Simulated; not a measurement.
# Molecular dynamics of Tl2Pd

The input (input.yaml):

```yaml
accuracy: low
crystal:
  lattice:
    - [6.822052, 0.0, 0.0]
    - [0.0, 6.822052, 0.0]
    - [0.0, 0.0, 5.842246]
  atoms:
    - { symbol: Tl, position: [0.24908701, 0.59244618, 0.12990642] }
    - { symbol: Tl, position: [0.21711446, 0.54474822, -0.40238733] }
    - { symbol: Tl, position: [0.23660369, 1.11515856, 0.46035206] }
    - { symbol: Tl, position: [0.37143564, 0.07279238, -0.02691725] }
    - { symbol: Pd, position: [-0.04226787, -0.1817056, 0.3944782] }
    - { symbol: Pd, position: [0.02483267, -0.08195935, 0.81932693] }
    - { symbol: Tl, position: [0.74022408, 0.13301994, 0.65488349] }
    - { symbol: Tl, position: [0.70534589, 0.65039106, 0.6600686] }
    - { symbol: Tl, position: [0.86867818, 0.30008327, 0.1152282] }
    - { symbol: Tl, position: [0.60326475, 0.81213572, 0.19040994] }
    - { symbol: Pd, position: [0.50023714, 0.4264791, 0.85857733] }
    - { symbol: Pd, position: [0.53303513, 0.41318602, 0.34716285] }
basis:
  ecutwfc: 420.0
kpoints:
  mp_grid: { grid: [2, 2, 2] }
hamiltonian:
  xc: lda
scf:
  occupations: { method: fermi_dirac, width: 0.17 }
  lower_state_search: "off"
md:
  timestep: 3
  n_steps: 300
  ensemble: nvt_nose_hoover
  temperature: 1200.0
  initial_velocities: maxwell_boltzmann
  seed: 585978
  nose_hoover: { tau: 50.0, chain_length: 3 }
```

Run as:

```bash
$ dft run input.yaml --threads 2 --pin off --max-ram 5120MiB --backend cpu --events-out ev --progress --plain --runs-dir out
```

It goes on from the last frame of an earlier run, with new velocities.

Output, in part (step lines):

```
md step     0: t =     0.00 fs  T =  1200.0 K  F+E_penalty+E_count = -116549.99153483 eV  E_kin = 1.706232 eV  conserved = -116548.28530285 eV  (9 SCF iters)
md step     1: t =     3.00 fs  T =  1192.4 K  F+E_penalty+E_count = -116549.98076041 eV  E_kin = 1.695390 eV  conserved = -116548.28538019 eV  (8 SCF iters)
md step     2: t =     6.00 fs  T =  1190.2 K  F+E_penalty+E_count = -116549.97775128 eV  E_kin = 1.692345 eV  conserved = -116548.28549632 eV  (8 SCF iters)
md step     3: t =     9.00 fs  T =  1192.4 K  F+E_penalty+E_count = -116549.98083028 eV  E_kin = 1.695460 eV  conserved = -116548.28563599 eV  (8 SCF iters)
md step     4: t =    12.00 fs  T =  1197.5 K  F+E_penalty+E_count = -116549.98797025 eV  E_kin = 1.702708 eV  conserved = -116548.28577967 eV  (8 SCF iters)
md step     5: t =    15.00 fs  T =  1204.0 K  F+E_penalty+E_count = -116549.99709456 eV  E_kin = 1.711984 eV  conserved = -116548.28590857 eV  (3 SCF iters)
md step     6: t =    18.00 fs  T =  1210.7 K  F+E_penalty+E_count = -116550.00638459 eV  E_kin = 1.721422 eV  conserved = -116548.28600507 eV  (3 SCF iters)
md step     7: t =    21.00 fs  T =  1216.5 K  F+E_penalty+E_count = -116550.01454915 eV  E_kin = 1.729678 eV  conserved = -116548.28605466 eV  (3 SCF iters)
[... lines left out ...]
md step   298: t =   894.00 fs  T =  1304.1 K  F+E_penalty+E_count = -116551.31436059 eV  E_kin = 1.854318 eV  conserved = -116548.28672323 eV  (3 SCF iters)
md step   299: t =   897.00 fs  T =  1290.0 K  F+E_penalty+E_count = -116551.30109333 eV  E_kin = 1.834164 eV  conserved = -116548.28672176 eV  (3 SCF iters)
md step   300: t =   900.00 fs  T =  1275.5 K  F+E_penalty+E_count = -116551.28847709 eV  E_kin = 1.813558 eV  conserved = -116548.28672412 eV  (8 SCF iters)
```

The steps, from the saved trajectory:

```tsv
time (fs)	T (K)	potential energy less start (eV)	conserved less start (meV/atom)
0	1200	0.000	0.00
30	1227	-0.039	-0.05
60	1481	-0.459	-0.06
90	1233	-0.721	-0.12
120	897	-0.826	-0.11
150	1006	-1.137	-0.14
180	1016	-1.104	-0.09
210	1379	-1.415	-0.14
240	1523	-1.521	-0.13
270	1113	-1.286	-0.14
300	689	-1.150	-0.09
330	966	-1.726	-0.16
360	1178	-2.055	-0.16
390	1131	-1.971	-0.15
420	946	-1.554	-0.14
450	969	-1.051	-0.09
480	1407	-1.054	-0.12
510	1530	-1.014	-0.12
540	1211	-0.743	-0.15
570	1091	-0.755	-0.10
600	1406	-1.424	-0.16
630	1158	-1.639	-0.12
660	964	-1.853	-0.14
690	933	-1.951	-0.15
720	939	-1.877	-0.14
750	957	-1.693	-0.13
780	969	-1.472	-0.13
810	1008	-1.305	-0.12
840	1205	-1.354	-0.12
870	1378	-1.428	-0.14
900	1275	-1.297	-0.12
```

The run went to its last step. The conserved energy stayed within 0.18 meV per atom of its start (net change -0.12 meV per atom), so the integration is sound. A run of 0.9 ps of so small a system gives no equilibrium averages. Limits of this set-up: coarse k mesh, low accuracy level.

Mean squared displacements from the first frame to the last, about the centre of mass: Tl 1.07 Å², Pd 0.13 Å².

Last frame:

```xyz
12
Lattice="6.8221 0.0000 0.0000 0.0000 6.8221 0.0000 0.0000 0.0000 5.8422" Properties=species:S:1:pos:R:3
Tl 1.228 3.694 0.885
Tl 2.079 5.323 -2.518
Tl 1.393 8.492 3.135
Tl 2.018 0.988 -0.035
Pd -0.193 -0.909 2.198
Pd -0.018 -0.944 5.034
Tl 4.550 0.377 3.977
Tl 5.739 3.778 3.749
Tl 5.620 1.359 0.726
Tl 4.702 4.796 0.546
Pd 3.335 3.095 4.735
Pd 3.620 2.664 2.060
```

Run time: 17 min on 2 threads of Intel(R) Xeon(R) Platinum 8259CL CPU @ 2.50GHz (Skylake/Cascade Lake), on a shared host, peak memory 0.88 GiB.
